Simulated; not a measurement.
# SrC2: stress in a strained cell

Aim: deform SrC2 (equal xx and yy strain of +2 %) and compute stress, forces and field gradients with LAPW, PAW and all-electron datasets made for the crystal.

Computed with an electronic-structure code (DFT PBEsol, scalar-relativistic, unless a step's input says otherwise).

### 1 The starting structure

The structure is tetragonal, space group I4/mmm (No. 139). Conventional cell: a = 4.114 Å, b = 4.114 Å, c = 6.766 Å, α = 90.00°, β = 90.00°, γ = 90.00°. Sr (site symmetry 4/mmm) is surrounded by 10 C at 2.79 to 2.97 Å. Around C (site symmetry 4mm) lie 1 C at 1.19 Å.

Structure file:

```
Sr C
1.0
    -2.05715    2.05715    3.38300
     2.05715   -2.05715    3.38300
     2.05715    2.05715   -3.38300
Sr C
1 2
Direct
  0.00000 0.00000 0.00000
  0.41200 0.41200 0.00000
  0.58800 0.58800 0.00000
```

Atoms are numbered in the order of the input: Sr1, C2, C3.

### 2 The deformed structure

Space group I4/mmm before, I4/mmm after.

### 3 Full-potential LAPW

Contents of input.yaml:

```yaml
crystal:
  lattice:
    - [-2.098293, 2.098293, 3.383]
    - [2.098293, -2.098293, 3.383]
    - [2.098293, 2.098293, -3.383]
  atoms:
    - { symbol: Sr, position: [0.0, 0.0, 0.0] }
    - { symbol: C, position: [0.412, 0.412, 0.0] }
    - { symbol: C, position: [0.588, 0.588, 0.0] }
kpoints:
  mp_grid: { grid: [14, 14, 14] }
  band_path:
    path:
      - [0.0, 0.0, 0.0]
      - [0.0, 0.0, 0.5]
      - [0.25, 0.25, 0.25]
      - [0.0, 0.5, 0.0]
      - [0.0, 0.0, 0.0]
      - [0.5, 0.5, -0.5]
      - [0.3461763468, 0.6538236532, -0.3461763468]
      - [-0.3461763468, 0.3461763468, 0.3461763468]
      - [0.0, 0.0, 0.0]
    npoints: 5
scf:
  occupations: { method: fermi_dirac, width: 0.03 }
hamiltonian:
  xc: pbesol
  pseudopotentials: { kind: all_electron, lapw: { basis_error: 0.0005 } }
output:
  forces: true
  stress: true
  eigenvalues: true
```

Run with:

```
$ dft run input.yaml --threads 1 --pin off --max-ram 4096MiB --backend cpu --events-out ev --progress --plain --runs-dir out
```

The log of the run, cut to the lines that bear on the results:

```text
LAPW: plane waves up to 14.699 Å⁻¹, error target 5.0e-4 eV per atom; small_component_spin mean_spin; C in spheres of 0.595 Å, 6 of its electrons in bands, Dirac shells []; Sr in spheres of 0.830 Å, 28 of its electrons in bands, Dirac shells []
[...]
Pseudopotentials: kind: all_electron
Pseudopotential: Sr, LAPW, valence charge 28, Koelling and Harmon's equation, gaussian nucleus
Pseudopotential: C, LAPW, valence charge 6, Koelling and Harmon's equation, gaussian nucleus
Functional definition: PBEsol
[...]
Crystal: 3 atoms, lattice volume = 59.579 Å³
Basis set: ecut = 823.2232521117744 eV, 3239 PW (Γ), FFT grids on a1+a3, a2+a3, a3, exchange–correlation at level 2
Bands: 24, of which v1, the nominal top of the filled ones, is band 20 counted from 1 (19 counted from 0)
Symmetry: 16 space group operations
Space group: I4/mmm (ITA 139), of the structure as read, at distance tolerance 3.9e-5 Å
k-points: 244 of 2744
[...]
SCF iter   1: F=—  HF=-88535.725095 eV  |F-HF|=—  |Δ(HF+E_count)|=         —  Δρ=1.15e-1  dr2=1.07e1  ethr=2.63e-2  ⟨swp⟩=2.1  Hψ=37664  notcnv=0
[...]
the basis was enlarged: its passes take 136.3 KiB over the memory plan, 1 of 1 planned eigensolver slots
[...]
SCF iter   8: F=-88531.800220 eV  HF=-88531.800220 eV  |F-HF|=2.50e-9  |Δ(HF+E_count)|=   4.81e-8  Δρ=2.40e-6  dr2=6.98e-9  ethr=1.36e-9  ⟨swp⟩=3.0  Hψ=16107  notcnv=0
[...]
NSCF: frozen V_eff on 41 k-points
SCF converged after 8 iterations
Free energy (F): -88531.800220 eV
[...]
E sigma→0 (E₀):  -88531.800220 eV
Fermi energy:    6.092195 eV
[...]
--- Forces (eV/Å), atoms counted from 1 ---
  atom   1  Sr    -0.00000000     0.00000000     0.00000000
  atom   2  C      0.00000000    -0.00000000    -6.68073250
  atom   3  C      0.00000000    -0.00000000     6.68073250
[...]
--- Stress (GPa, compression-positive) ---
       -3.900966       0.000000       0.000000
        0.000000      -3.900966      -0.000000
        0.000000      -0.000000      18.212910
  P = ⅓ Tr σ = 3.4703 GPa (34.703 kbar)
--- Band table (eV; the first three rows and the last of 244) ---
  k-point 0: bands = ["-320.3529", "-255.9032", "-255.8353", "-242.9600", "-242.9600", "-242.9406", "-115.1643", "-115.1614", "-115.1503", "-115.1503", "-115.1410", "-28.1418", "-10.1452", "-10.1452", "-10.0229", "-7.4371", "3.0195", "3.1312", "4.0340", "4.0340", "8.8691", "8.8691", [...]
[...]
```

It took 7.6 min on 1 thread of Arm Neoverse V1, shared host; peak memory 3.3 GiB.

This run gives: pressure 3.47 GPa; gap 1.94 eV, indirect from Γ–M to X; largest force 6.681 eV/Å.

### 4 PAW on the default files

Contents of input.yaml:

```yaml
crystal:
  lattice:
    - [-2.098293, 2.098293, 3.383]
    - [2.098293, -2.098293, 3.383]
    - [2.098293, 2.098293, -3.383]
  atoms:
    - { symbol: Sr, position: [0.0, 0.0, 0.0] }
    - { symbol: C, position: [0.412, 0.412, 0.0] }
    - { symbol: C, position: [0.588, 0.588, 0.0] }
kpoints:
  mp_grid: { grid: [14, 14, 14] }
scf:
  occupations: { method: fermi_dirac, width: 0.03 }
hamiltonian:
  xc: pbesol
  pseudopotentials: { kind: paw }
output:
  forces: true
  stress: true
  eigenvalues: true
  efg: { contact_densities: true }
  write_density: true
  write_potential: true
  elf: true
  volumetric_format: npy
```

Run with:

```
$ dft run input.yaml --threads 1 --pin off --max-ram 4096MiB --backend cpu --events-out ev --progress --plain --runs-dir out
```

The log of the run:

```text
Sr: output.efg is read without spin–orbit coupling, which moves field gradients at and beside such atoms by some per cent and up to a factor of two; PAW files take it under magnetization.noncollinear and magnetization.spin_orbit
Engine: dft
Pseudopotentials: kind: paw
Pseudopotential: Sr, paw, valence charge 10, recommended cutoff 420 eV (normal)
Pseudopotential: C, paw, valence charge 4, recommended cutoff 420 eV (normal)
Functional definition: PBEsol
  exchange = pbesol_x
  correlation = pbesol_c
Crystal: 3 atoms, lattice volume = 59.579 Å³
Basis set: ecut = 420 eV, 1175 PW (Γ), exchange–correlation on 64×64×64 points (8 copies of the dense FFT grid, shifted against one another)
Bands: 13, of which v1, the nominal top of the filled ones, is band 9 counted from 1 (8 counted from 0)
Symmetry: 16 space group operations
Space group: I4/mmm (ITA 139), of the structure as read, at distance tolerance 3.9e-5 Å
k-points: 244 of 2744
Non-local potential: Sr, projectors of the file, l = 0: 3, l = 1: 2, l = 2: 2
Non-local potential: C, projectors of the file, l = 0: 2, l = 1: 2, l = 2: 1
PAW form: soft (Blöchl's): semilocal exchange-correlation on the pseudo side does not see the compensation charge
PAW frozen core: Sr, regenerated for the run's functional, and the local potential with it (the file was generated under x = pbe(κ = 0.804, μ = 0.2195149727645171), c = pbe(β = 0.06672455060314922))
PAW frozen core: C, regenerated for the run's functional, and the local potential with it (the file was generated under x = pbe(κ = 0.804, μ = 0.2195149727645171), c = pbe(β = 0.06672455060314922))
PAW one-centre angular grid: Sr, 110 points (default); XC on 64 Gauss nodes
PAW one-centre angular grid: C, 110 points (default); XC on 64 Gauss nodes
Initial density: superposition of atomic densities (neutral atoms: chi_scale 0, normalization atom), corrected by the library's trained network
Initial wavefunctions: pseudopotential atomic-orbital guess
Functional: x = pbesol(κ = 0.804, μ = 0.12345679012345678), c = pbesol(β = 0.046)
SCF iter   1: F=—  HF=-3985.044279 eV  |F-HF|=—  |Δ(HF+E_count)|=         —  Δρ=5.60e-3  dr2=2.43e-2  ethr=1.77e-3  ⟨swp⟩=7.7  Hψ=23462  notcnv=0
preconditioner: auto → none  [insulator: Δε(μ)=1.830 eV  Ē_g=13.821 eV  σ=0.030 eV  W_gap=1.00  n_scr=14 (ndim 8)  ℏωp=19.2 eV  f_vac=0.000  D(μ)=0.00/eV (n_scr^D=0)  ε∞_Penn≈2.9]
SCF iter   2: F=—  HF=-3985.038896 eV  |F-HF|=—  |Δ(HF+E_count)|=   5.38e-3  Δρ=1.45e-3  dr2=9.54e-4  ethr=1.35e-4  ⟨swp⟩=2.1  Hψ=7081  notcnv=0
SCF iter   3: F=—  HF=-3985.039163 eV  |F-HF|=—  |Δ(HF+E_count)|=   2.67e-4  Δρ=6.22e-4  dr2=1.45e-4  ethr=5.30e-6  ⟨swp⟩=2.4  Hψ=4898  notcnv=0
SCF iter   4: F=—  HF=-3985.039356 eV  |F-HF|=—  |Δ(HF+E_count)|=   1.93e-4  Δρ=2.08e-4  dr2=1.27e-5  ethr=8.05e-7  ⟨swp⟩=2.0  Hψ=4147  notcnv=0
SCF iter   5: F=—  HF=-3985.039383 eV  |F-HF|=—  |Δ(HF+E_count)|=   2.71e-5  Δρ=4.05e-5  dr2=4.77e-7  ethr=7.07e-8  ⟨swp⟩=2.5  Hψ=4719  notcnv=0
SCF iter   6: F=-3985.039384 eV  HF=-3985.039384 eV  |F-HF|=5.05e-9  |Δ(HF+E_count)|=   1.24e-6  Δρ=4.34e-6  dr2=7.68e-9  ethr=5.56e-10  ⟨swp⟩=12.2  Hψ=26443  notcnv=0
SCF 1 converged in 6 iterations: F = -3985.039384 eV  dr2 = 7.68e-9
SCF converged after 6 iterations
Free energy (F): -3985.039384 eV
Harris-Foulkes:  -3985.039384 eV  (|F-HF|=5.05e-9)
Internal energy: -3985.039384 eV  (E = F + TS)
E sigma→0 (E₀):  -3985.039384 eV
Fermi energy:    5.204772 eV
--- Per-component energies (eV) ---
  E_band       = -121.029636
  E_kinetic    = 419.500906
  E_local      = -942.584542  (includes V_loc(G=0)·N_el)
  E_nonlocal   = 261.027584
  E_hartree    = 236.746338
  E_xc         = -265.244103
  E_vxc        = -277.557898  (∫ρ·V_xc dr)
  E_paw        = -2834.951392  (= ΣΔE_a)
  E_vpaw       = -54.909332  (= ΣTr[D̂ρ^β])
  E_aug_tail   = 0.000013  (compensation charges beyond the density's cutoff)
  E_ewald      = -859.710735
  E_core_change = 0.176548  (= ΣΔE_core)
  E_smearing   = -0.000000  (= −TS)
  E_closure    = -0.000000  (closes the sum)
  Σ components = -3985.039384   (vs F -3985.039384, Δ=0.00e0)
--- Forces (eV/Å), atoms counted from 1 ---
  atom   1  Sr    -0.00000000     0.00000000    -0.00000000
  atom   2  C     -0.00000000     0.00000000    -6.70628998
  atom   3  C      0.00000000     0.00000000     6.70628998
  max |Σ_I F_I| component: 2.66e-15 eV/Å
--- Stress (GPa, compression-positive) ---
       -3.903077      -0.000000       0.000000
       -0.000000      -3.903077       0.000000
        0.000000       0.000000      18.297221
  P = ⅓ Tr σ = 3.4970 GPa (34.970 kbar)
--- PAW observables at the nuclei: V_zz in 10²¹ V/m², potentials from the cell's mean, atoms counted from 1 ---
  atom   1  Sr V_zz =    -8.142714   η = 0.0000   by run symmetry: allowed
            electrostatic potential = -5506.081834 V   contact ρ = 400380.942159 e/Å³
  atom   2  C  V_zz =    -7.088552   η = 0.0000   by run symmetry: allowed
            electrostatic potential = -414.648412 V   contact ρ = 863.726809 e/Å³
  atom   3  C  V_zz =    -7.088552   η = 0.0000   by run symmetry: allowed
            electrostatic potential = -414.648412 V   contact ρ = 863.726809 e/Å³
--- Band table (eV; the first three rows and the last of 244) ---
  k-point 0: bands = ["-29.0311", "-11.0343", "-11.0343", "-10.9118", "-8.3236", "2.1322", "2.2432", "3.1446", "3.1446", "7.9804", "7.9804", "8.8511", "9.3302"]
  k-point 1: bands = ["-29.0302", "-11.0584", "-11.0401", "-10.9147", "-8.2859", "2.0907", "2.2047", "3.0943", "3.1172", "7.8400", "8.1671", "9.0156", "9.5013"]
  k-point 2: bands = ["-29.0275", "-11.1158", "-11.0563", "-10.9229", "-8.1990", "1.9674", "2.1098", "3.0435", "3.0504", "7.4936", "8.6982", "9.4814", "9.8627"]
  k-point 243: bands = ["-29.0201", "-11.0970", "-11.0807", "-11.0807", "-8.2062", "0.9547", "2.8120", "2.8120", "4.1625", "7.5583", "9.9152", "11.4056", "11.7318"]
```

It took 15 s on 1 thread of Arm Neoverse V1, shared host; peak memory 0.47 GiB.

Result: pressure 3.50 GPa; gap on the k mesh 1.95 eV; largest force 6.706 eV/Å; Vzz Sr1 -8.14 (η = 0.00), C2 -7.09 (η = 0.00) (10²¹ V/m²).

The fields are shown in the conventional cell of this run's space group, carried over from its grid by interpolation.

Density in a lattice plane of the grid's cell (edges 4.20 and 6.77 Å, at 0.000 of the third edge), which holds Sr and C.

Values in e/Å³, 12 rows by 8 columns:
```
2.45 1.47 0.23 0.03 0.03 0.03 0.23 1.47
0.37 0.20 0.05 0.02 0.02 0.02 0.05 0.20
0.32 0.20 0.07 0.02 0.02 0.02 0.07 0.20
1.51 0.73 0.17 0.04 0.02 0.04 0.17 0.73
1.89 1.13 0.26 0.06 0.03 0.06 0.26 1.13
3.12 1.33 0.27 0.06 0.03 0.06 0.27 1.33
1.89 1.13 0.26 0.06 0.03 0.06 0.26 1.13
1.51 0.73 0.17 0.04 0.02 0.04 0.17 0.73
0.32 0.20 0.07 0.02 0.02 0.02 0.07 0.20
0.37 0.20 0.05 0.02 0.02 0.02 0.05 0.20
2.45 1.47 0.23 0.03 0.03 0.03 0.23 1.47
1.05 2.53 0.48 0.05 0.03 0.05 0.48 2.53
```
Columns run along the first of these edges and rows up along the second, over one cell in 8 and 12 even steps from the bottom left corner. Atoms in the plane (fractional): Sr at (0.00, 0.00), C at (0.00, 0.41), C at (0.00, 0.59).

ELF in the same plane.

Ten even steps from ' ' (0.00) to '@' (0.96):
```
==**%%%%--          --%%%%**
%%%%%%++..          ..++%%%%
**++--..              ..--++
......                    ..
####**++::          ::++**##
@@@@@@%%++..      ..++%%@@@@
%%%%%%%%**--      --**%%%%%%
..--**##**--      --**##**--
==++####++--      --++####++
@@@@%%##++--      --++##%%@@
==++####++--      --++####++
..--**##**--      --**##**--
%%%%%%%%**--      --**%%%%%%
@@@@@@%%++..      ..++%%@@@@
####**++::          ::++**##
....                    ....
**++--..              ..--++
%%%%%%++..          ..++%%%%
==**%%%%--          --%%%%**
  --%%%%==          ==%%%%--
```
Columns run along the first of these edges and rows up along the second, over one cell in 14 and 20 even steps from the bottom left corner. Atoms in the plane (fractional): Sr at (0.00, 0.00), C at (0.00, 0.41), C at (0.00, 0.59).

Both are smooth fields of the valence electrons: close to the nuclei they are not physical.

The highest ELF values outside the cores: 0.96 beside C, off the lines to its neighbours, 0.8 Å from C; 0.91 on the C–C line, 0.6 Å from C.

### 5 All-electron PAW on datasets made for the crystal

Changes to input.yaml since step 4:

```diff
@@ -15,3 +15,3 @@
   xc: pbesol
-  pseudopotentials: { kind: paw }
+  pseudopotentials: { kind: all_electron, datasets: crystal }
 output:
@@ -21,5 +21 @@
   efg: { contact_densities: true }
-  write_density: true
-  write_potential: true
-  elf: true
-  volumetric_format: npy
```

Run with:

```
$ dft run input.yaml --threads 1 --pin off --max-ram 4096MiB --backend cpu --events-out ev --progress --plain --runs-dir out
```

The log of the run, cut to the lines that bear on the results:

```text
[...]
band count auto-derived: 14 (N_el = 18.0; filled up to band 9; 13 by the electrons, moments and atoms)
Sr: output.efg is read without spin–orbit coupling, which moves field gradients at and beside such atoms by some per cent and up to a factor of two; PAW files take it under magnetization.noncollinear and magnetization.spin_orbit
[...]
Pseudopotentials: kind: all_electron
Pseudopotential: Sr, paw, valence charge 10, recommended cutoff 820 eV (normal), Koelling and Harmon's equation, gaussian nucleus
Pseudopotential: C, paw, valence charge 4, recommended cutoff 820 eV (normal), Koelling and Harmon's equation, gaussian nucleus
Functional definition: PBEsol
[...]
Crystal: 3 atoms, lattice volume = 59.579 Å³
Basis set: ecut = 820 eV, 3191 PW (Γ), exchange–correlation on 90×90×90 points (8 copies of the dense FFT grid, shifted against one another)
[...]
  atom   3  C      0.00000000     0.00000000     6.68177849
[...]
--- Stress (GPa, compression-positive) ---
       -3.902803       0.000000      -0.000000
        0.000000      -3.902803      -0.000000
       -0.000000      -0.000000      18.215347
  P = ⅓ Tr σ = 3.4699 GPa (34.699 kbar)
--- PAW observables at the nuclei: V_zz in 10²¹ V/m², potentials from the cell's mean, atoms counted from 1 ---
  atom   1  Sr V_zz =    -8.010001   η = 0.0000   by run symmetry: allowed
            electrostatic potential = -5504.198227 V   contact ρ = 400447.227442 e/Å³
  atom   2  C  V_zz =    -7.275328   η = 0.0000   by run symmetry: allowed
            electrostatic potential = -413.779891 V   contact ρ = 863.860774 e/Å³
  atom   3  C  V_zz =    -7.275328   η = 0.0000   by run symmetry: allowed
            electrostatic potential = -413.779891 V   contact ρ = 863.860774 e/Å³
--- Band table (eV; the first three rows and the last of 244) ---
  k-point 0: bands = ["-28.1418", "-10.1452", "-10.1452", "-10.0229", "-7.4370", "3.0195", "3.1313", "4.0341", "4.0341", "8.8692", "8.8692", "9.7397"]
[...]
```

Run time: 1.7 min. Hardware: 1 thread of Arm Neoverse V1, shared host; peak memory 2 GiB.

Read from it: pressure 3.47 GPa; gap on the k mesh 1.95 eV; largest force 6.682 eV/Å; Vzz Sr1 -8.01 (η = 0.00), C2 -7.28 (η = 0.00) (10²¹ V/m²).

### 6 Side by side

Stress (GPa, compression positive):

```tsv
method	xx	yy	zz	yz	xz	xy
LAPW	-3.90	-3.90	18.21	0.00	0.00	0.00
PAW	-3.90	-3.90	18.30	0.00	0.00	0.00
crystal datasets	-3.90	-3.90	18.22	0.00	0.00	0.00
```

Forces (eV/Å):

```tsv
atom	LAPW x	LAPW y	LAPW z	PAW x	PAW y	PAW z	crystal datasets x	crystal datasets y	crystal datasets z
Sr1	0.000	0.000	0.000	0.000	0.000	0.000	0.000	0.000	0.000
C2	0.000	0.000	-6.681	0.000	0.000	-6.706	0.000	0.000	-6.682
C3	0.000	0.000	6.681	0.000	0.000	6.706	0.000	0.000	6.682
```

```
          method  pressure (GPa)  gap on the k mesh (eV)  largest force (eV/Å)  Vzz Sr1 (10²¹ V/m²)  Vzz C2 (10²¹ V/m²)  SCF cycles, by the record's count
            LAPW            3.47                    1.95                 6.681                    –                   –                                  8
             PAW            3.50                    1.95                 6.706                -8.14               -7.09                                  6
crystal datasets            3.47                    1.95                 6.682                -8.01               -7.28                                  8
```

### 7 Outcome

| quantity | value |
| --- | --- |
| pressure | LAPW 3.47, PAW 3.50, crystal datasets 3.47 GPa |
| largest shear or deviatoric stress (LAPW) | 14.74 GPa |

In words: The largest part of the stress beyond the pressure is 14.74 GPa in size, in the zz component; the atoms are carried along and not relaxed. No run of the undeformed cell stands beside it, so pressure and stress hold what the given cell had before the change, as far as its symmetry allows. PAW: stress within 0.09 GPa of LAPW, forces within 26 meV/Å. Crystal datasets: stress within 0.01 GPa of LAPW, forces within 2 meV/Å.
